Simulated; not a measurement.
# C2H4BP: single points with varied inputs

How do the results and run time of C2H4BP respond when the settings are drawn wide?

Method: the settings change from run to run; program: unnamed code, Gaussian basis.

1 further run of the same task is left out (it didn't finish).

### 1 The molecule

The structure was relaxed beforehand with PBE0-D4 in a triple-zeta def2 set.

SMILES `C#CBP`, 8 atoms, charge 0, spin multiplicity 1.

Atoms are counted from 1 here; the program's logs count them from 0.

Bond lengths: C1–C2 1.209 Å, C1–H5 1.066 Å, C2–B3 1.502 Å, B3–P4 1.876 Å, B3–H6 1.194 Å, P4–H7 1.412 Å, P4–H8 1.412 Å. Angles: C2–C1–H5 179.5°, C1–C2–B3 179.1°, C2–B3–P4 121.0°, C2–B3–H6 120.3°, P4–B3–H6 118.2°, B3–P4–H7 102.7°, B3–P4–H8 101.4°, H7–P4–H8 99.4°.

### 2 PBE-QIDH/def2-TZVP

This run has coordinates scaled by 0.96, high accuracy.

File in.yaml:

```yaml
crystal:
  periodic: [false, false, false]
  atoms:
    - {symbol: C, position_ang: [0.208491, 1.290398, -1.742471]}
    - {symbol: C, position_ang: [0.125125, 0.861473, -0.667120]}
    - {symbol: B, position_ang: [0.008353, 0.311453, 0.660983]}
    - {symbol: P, position_ang: [0.379429, -1.420906, 0.984560]}
    - {symbol: H, position_ang: [0.281466, 1.676077, -2.687235]}
    - {symbol: H, position_ang: [-0.192580, 0.998704, 1.556480]}
    - {symbol: H, position_ang: [-0.171908, -2.048418, -0.082764]}
    - {symbol: H, position_ang: [-0.549864, -1.723694, 1.923903]}
basis:
  gaussian: {orbitals: def2-TZVP}
hamiltonian: {xc: {name: PBE-QIDH}}
accuracy: high
```

Command:

```console
dft run in.yaml --threads 2 --pin off --events-out ev --progress --plain --max-ram 4352MiB
```

Output:

```text
Functional definition: PBE-QIDH
  name "PBE-QIDH"
  cite "Brémond, Sancho-García, Pérez-Jiménez & Adamo, J. Chem. Phys. 141, 031101 (2014) doi:10.1063/1.4890314"
  cite "Perdew, Burke & Ernzerhof, Phys. Rev. Lett. 77, 3865 (1996) doi:10.1103/PhysRevLett.77.3865"
  parameter a = 3^(-1/3)
  parameter c = 1/3
  exchange = (1 - a)*pbe_x + a*exact_x
  correlation = (1 - c)*pbe_c + c*(mp2_os + mp2_ss)
2659 factors; integrals over basis functions are off by at most 3.7e-9 eV
mean field evaluation 1: about -12083.5466 eV, gradient 3.6e1 eV
mean field evaluation 2: about -12083.7664 eV, gradient 3.5e1 eV
mean field evaluation 4: about -12087.1179 eV, gradient 4.9e0 eV
mean field evaluation 8: about -12087.1887 eV, gradient 3.7e-1 eV
mean field evaluation 16: about -12087.1897 eV, gradient 5.8e-4 eV
mean field -12087.18969471 eV, -444.1960282891 hartree, gradient 3.8e-8 eV, S^2 0.000000; 0 other end points of the search recorded, 0 dependent functions left out
8 core orbitals not correlated: weight in the atoms' cores, before any rotation towards them, 1.000 or more for the frozen orbitals, at most 0.000 for the correlated occupied ones
reference -12087.18969583 eV, -444.1960283304 hartree; 10, 10 occupied and 136, 136 virtual orbitals, 2659 factors
second order -16.63206764 eV of doubles, -0.00000000 eV of singles
Total energy: -12092.73371838 eV, -444.3997674010 hartree
```

Run time: 12 s. Hardware: 2 threads of Arm Neoverse V1, shared host; peak memory 0.6 GiB.

### 3 rPW86-PBE/x2c-TZVPPall

This run has multiplicity 3, D4 dispersion.

File in.yaml:

```yaml
crystal:
  periodic: [false, false, false]
  atoms:
    - {symbol: C, position_ang: [0.217178, 1.344164, -1.815074]}
    - {symbol: C, position_ang: [0.130338, 0.897368, -0.694917]}
    - {symbol: B, position_ang: [0.008701, 0.324430, 0.688524]}
    - {symbol: P, position_ang: [0.395239, -1.480110, 1.025583]}
    - {symbol: H, position_ang: [0.293193, 1.745913, -2.799203]}
    - {symbol: H, position_ang: [-0.200604, 1.040317, 1.621334]}
    - {symbol: H, position_ang: [-0.179071, -2.133769, -0.086212]}
    - {symbol: H, position_ang: [-0.572775, -1.795514, 2.004066]}
basis:
  gaussian: {orbitals: x2c-TZVPPall}
magnetization: {spin_polarized: true, initial_magnetization: 2}
hamiltonian: {xc: {name: rPW86-PBE}, dispersion: d4}
```

Launched as before.

Output:

```text
Functional definition: rPW86-PBE
  name "rPW86-PBE"
  cite "Murray, Lee & Langreth, J. Chem. Theory Comput. 5, 2754 (2009) doi:10.1021/ct900365q"
  cite "Perdew, Burke & Ernzerhof, Phys. Rev. Lett. 77, 3865 (1996) doi:10.1103/PhysRevLett.77.3865"
  parent pbe
  exchange = rpw86_x
  correlation = pbe_c
1060 factors; their error is unknown
mean field evaluation 1: about -12125.0414 eV, gradient 5.0e1 eV
mean field evaluation 2: about -11897.1553 eV, gradient 1.5e2 eV
mean field evaluation 4: about -12126.7789 eV, gradient 4.1e1 eV
mean field evaluation 8: about -12140.0787 eV, gradient 5.7e-1 eV
mean field evaluation 16: about -12140.0648 eV, gradient 1.1e-2 eV
mean field evaluation 32: about -12138.6776 eV, gradient 9.1e0 eV
mean field -12140.06480310 eV, -446.1391526824 hartree, gradient 2.3e-5 eV, S^2 2.010413; 4 other end points of the search recorded, 0 dependent functions left out
reference -12140.06491599 eV, -446.1391568310 hartree; 19, 17 occupied and 172, 174 virtual orbitals, 1060 factors
Total energy: -12140.23686144 eV, -446.1454757098 hartree
Relativity: scalar
```

Run time: 13 s. Hardware: 2 threads of Arm Neoverse V1, shared host; peak memory 0.35 GiB.

⟨S²⟩ 2.010.

### 4 revPBE/cc-pVTZ-DK

This run has a point charge of 0.50 e beside it, D3(BJ) dispersion, relativity set to scalar.

in.yaml: that of step 3 with these lines changed.

```diff
@@ -12,4 +12,3 @@
 basis:
-  gaussian: {orbitals: x2c-TZVPPall}
-magnetization: {spin_polarized: true, initial_magnetization: 2}
-hamiltonian: {xc: {name: rPW86-PBE}, dispersion: d4}
+  gaussian: {orbitals: cc-pVTZ-DK, point_charges: [{charge: 0.50, position_ang: [3.431, -0.438, -0.370]}]}
+hamiltonian: {xc: {name: revPBE}, dispersion: d3bj, pseudopotentials: {relativity: scalar}}
```

Same command.

Output:

```text
Functional definition: revPBE
  name "revPBE"
  cite "Zhang & Yang, Phys. Rev. Lett. 80, 890 (1998) doi:10.1103/PhysRevLett.80.890"
  cite "Perdew, Burke & Ernzerhof, Phys. Rev. Lett. 77, 3865 (1996) doi:10.1103/PhysRevLett.77.3865"
  parameter kappa = 1.245
  parameter beta = 0.06672455060314922
  exchange = pbe_x(kappa = kappa, mu = beta*pi^2/3)
  correlation = pbe_c(beta = beta)
1053 factors; their error is unknown
mean field evaluation 1: about -12116.0539 eV, gradient 5.5e1 eV
mean field evaluation 2: about -12096.2412 eV, gradient 9.4e1 eV
mean field evaluation 4: about -12124.4325 eV, gradient 7.7e0 eV
mean field evaluation 8: about -12124.6080 eV, gradient 2.2e-1 eV
mean field evaluation 16: about -12124.5833 eV, gradient 1.9e-4 eV
mean field -12124.58332751 eV, -445.5702189481 hartree, gradient 3.4e-5 eV, S^2 0.000000; 0 other end points of the search recorded, 0 dependent functions left out
reference -12124.58337691 eV, -445.5702207637 hartree; 18, 18 occupied and 162, 162 virtual orbitals, 1053 factors
Total energy: -12124.97698454 eV, -445.5846855771 hartree
Relativity: scalar
```

Wall time 1.8 s (2 threads of Arm Neoverse V1, shared host).

### 5 rPW86-PBE/def2-TZVP

Set apart from the defaults: charge -1, multiplicity 2, restricted open-shell orbitals, atoms shaken by 0.03 Å, rVV10 dispersion.

File in.yaml:

```yaml
crystal:
  periodic: [false, false, false]
  atoms:
    - {symbol: C, position_ang: [0.253090, 1.298711, -1.800065]}
    - {symbol: C, position_ang: [0.156404, 0.874972, -0.715956]}
    - {symbol: B, position_ang: [0.015516, 0.317294, 0.714503]}
    - {symbol: P, position_ang: [0.413258, -1.495540, 1.028389]}
    - {symbol: H, position_ang: [0.301820, 1.754721, -2.822791]}
    - {symbol: H, position_ang: [-0.218071, 1.021722, 1.634634]}
    - {symbol: H, position_ang: [-0.192307, -2.092140, -0.127325]}
    - {symbol: H, position_ang: [-0.570315, -1.750086, 2.006463]}
basis:
  gaussian: {orbitals: def2-TZVP}
total_charge: -1
magnetization: {spin_polarized: false, initial_magnetization: 1}
hamiltonian: {xc: {name: rPW86-PBE}, dispersion: rvv10}
output: {forces: true}
```

The command is unchanged.

Output (excerpt; [...] marks lines left out):

```text
Functional definition: rPW86-PBE+rVV10
  name "rPW86-PBE+rVV10"
  cite "Murray, Lee & Langreth, J. Chem. Theory Comput. 5, 2754 (2009) doi:10.1021/ct900365q"
  cite "Perdew, Burke & Ernzerhof, Phys. Rev. Lett. 77, 3865 (1996) doi:10.1103/PhysRevLett.77.3865"
  cite "Vydrov & Van Voorhis, J. Chem. Phys. 133, 244103 (2010) doi:10.1063/1.3521275"
  cite "Sabatini, Gorni & de Gironcoli, Phys. Rev. B 87, 041108(R) (2013) doi:10.1103/PhysRevB.87.041108"
  parent "pbe"
[...]
975 factors; their error is unknown
[...]
mean field -12115.81389000 eV, -445.2479480640 hartree, gradient 2.6e-5 eV, S^2 0.750000; 1 other end points of the search recorded, 0 dependent functions left out
[...]
reference -12115.81400160 eV, -445.2479521652 hartree; 19, 18 occupied and 135, 136 virtual orbitals, 975 factors
Total energy: -12115.81400160 eV, -445.2479521652 hartree
Atom 0 at     0.253090     1.298711    -1.800065 Å, force     0.665385     3.445494    -8.437494 eV/Å
Atom 1 at     0.156404     0.874972    -0.715956 Å, force    -0.657752    -2.763728     7.510753 eV/Å
Atom 2 at     0.015516     0.317294     0.714503 Å, force     0.102930     0.723696    -1.447220 eV/Å
Atom 3 at     0.413258    -1.495540     1.028389 Å, force     0.883634    -0.272028    -0.080072 eV/Å
Atom 4 at     0.301820     1.754721    -2.822791 Å, force    -0.068860    -0.805106     1.639977 eV/Å
Atom 5 at    -0.218071     1.021722     1.634634 Å, force    -0.100129     0.345258     0.472718 eV/Å
Atom 6 at    -0.192307    -2.092140    -0.127325 Å, force    -0.281309    -0.231187     0.131514 eV/Å
Atom 7 at    -0.570315    -1.750086     2.006463 Å, force    -0.543899    -0.442398     0.209824 eV/Å
Dipole moment:    -0.038094    -0.268972    -0.161257 e Å
```

Wall time 14 s (2 threads of Arm Neoverse V1, shared host); peak memory 0.35 GiB.

Largest force 9.138 eV/Å.

### 6 SPW92/def2-TZVPD

This run has atoms shaken by 0.15 Å, density fitting with cc-pVTZ-jkfit, a point charge of 1.00 e beside it.

File in.yaml:

```yaml
crystal:
  periodic: [false, false, false]
  atoms:
    - {symbol: C, position_ang: [0.178784, 1.233564, -1.667864]}
    - {symbol: C, position_ang: [0.265875, 1.200282, -0.839959]}
    - {symbol: B, position_ang: [-0.005932, 0.046226, 0.769412]}
    - {symbol: P, position_ang: [0.497553, -1.421697, 0.952191]}
    - {symbol: H, position_ang: [0.131622, 1.560612, -2.544179]}
    - {symbol: H, position_ang: [-0.134031, 0.951962, 1.801108]}
    - {symbol: H, position_ang: [-0.331094, -2.159787, 0.027850]}
    - {symbol: H, position_ang: [-0.511718, -2.092936, 1.630973]}
basis:
  gaussian: {orbitals: def2-TZVPD, fitting: {mean_field: cc-pVTZ-jkfit}, point_charges: [{charge: 1.00, position_ang: [4.474, -0.319, -0.052]}]}
hamiltonian: {xc: {name: SPW92}}
output: {forces: true}
```

Same command.

Output (excerpt; [...] marks lines left out):

```text
Functional definition: SPW92
  name "SPW92"
  cite "Dirac, Proc. Camb. Phil. Soc. 26, 376 (1930) doi:10.1017/S0305004100016108"
  cite "Slater, Phys. Rev. 81, 385 (1951) doi:10.1103/PhysRev.81.385"
  cite "Perdew & Wang, Phys. Rev. B 45, 13244 (1992) doi:10.1103/PhysRevB.45.13244"
[...]
478 factors; integrals over basis functions are off by at most 4.1e-1 eV
[...]
mean field -12020.17058368 eV, -441.7331213860 hartree, gradient 7.0e-5 eV, S^2 0.000000; 0 other end points of the search recorded, 0 dependent functions left out
[...]
reference -12020.17063168 eV, -441.7331231500 hartree; 18, 18 occupied and 172, 172 virtual orbitals, 478 factors
Total energy: -12020.17063168 eV, -441.7331231500 hartree
Atom 0 at     0.178784     1.233564    -1.667864 Å, force   -11.735791     6.402147  -116.691333 eV/Å
Atom 1 at     0.265875     1.200282    -0.839959 Å, force    11.750015   -11.174701   126.496874 eV/Å
Atom 2 at    -0.005932     0.046226     0.769412 Å, force    -2.311656    15.256868    -1.402288 eV/Å
Atom 3 at     0.497553    -1.421697     0.952191 Å, force     2.189034   -10.352697    -0.056289 eV/Å
Atom 4 at     0.131622     1.560612    -2.544179 Å, force    -0.644959     1.508286    -7.308173 eV/Å
Atom 5 at    -0.134031     0.951962     1.801108 Å, force    -0.020130    -1.952261    -1.758033 eV/Å
Atom 6 at    -0.331094    -2.159787     0.027850 Å, force     1.095841     0.186084    -1.358207 eV/Å
Atom 7 at    -0.511718    -2.092936     1.630973 Å, force    -0.154399     0.101050     2.079146 eV/Å
Dipole moment:    -0.471932    -0.377626     0.090341 e Å
```

Run time: 1.4 s. Hardware: 2 threads of Arm Neoverse V1, shared host.

Largest force 127.532 eV/Å, dipole 2.94 D.

(Continued in part 2 of 2.)
